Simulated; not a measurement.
The system is Cu3O2.

```
Cu O
1.0
    -2.02298    2.02298    3.67362
     2.02298   -2.02298    3.67362
     2.02298    2.02298   -3.67362
Cu O
3 2
Direct
  0.00000 0.00000 0.00000
  0.75000 0.25000 0.50000
  0.25000 0.75000 0.50000
  0.50000 0.00000 0.50000
  0.00000 0.50000 0.50000
```

The cell comes from a database or a generator and needn't be the stable form of this composition.

Base run:

```yaml
Program: an electronic-structure code
Functional: revPBE
Potentials_or_basis: built-in PAW
Cutoff: 420 eV
Density_cutoff: 1680 eV
k_mesh: 9 × 9 × 9
Occupations: fermi-dirac, width 0.05 eV
Spin: no spin polarisation
```

Its results: band gap on the k mesh none (metal or under the smearing width); pressure 4.1 GPa.

Question: After a change of settings the same cell gave: band gap on the k mesh none (metal or under the smearing width); pressure -11.8 GPa. Which change was it?
A. functional from revPBE to LDA
B. functional from revPBE to PBEsol; k mesh from 9 × 9 × 9 to 8 × 8 × 8
C. functional from revPBE to PBE; hubbard terms from none to Cu d U = 8 eV; hubbard projectors from none to ortho-atomic (the default)
D. functional from revPBE to PBEsol

Answer: A.

LDA binds more tightly than revPBE, so the same cell stands under less pressure.

Caveats: an odd number of electrons without spin polarisation forces a metal; a magnetic or distorted state may lie lower; the run has no spin polarisation; semilocal functionals often make such compounds metallic where correlation or magnetic order opens a gap, which also shifts bond lengths; the PAW data sets come from PBE, with cores solved anew for the run's functional, which leaves a small shift of forces and pressure; the density of states is complete only up to the lowest level of the last band computed; the potentials were made for another functional, which shifts forces and pressure (some runs).

Not every run made on this cell is shown here.

Time and hardware: 16 timed runs behind this (inputs of 5 atoms) needed 13 s to 3.1 min of wall time each (median 23 s), on 2 threads of various AMD EPYC and Arm Neoverse processors, plus one NVIDIA H100 GPU for 2 of the runs. The hosts were shared, and the program was a development build.
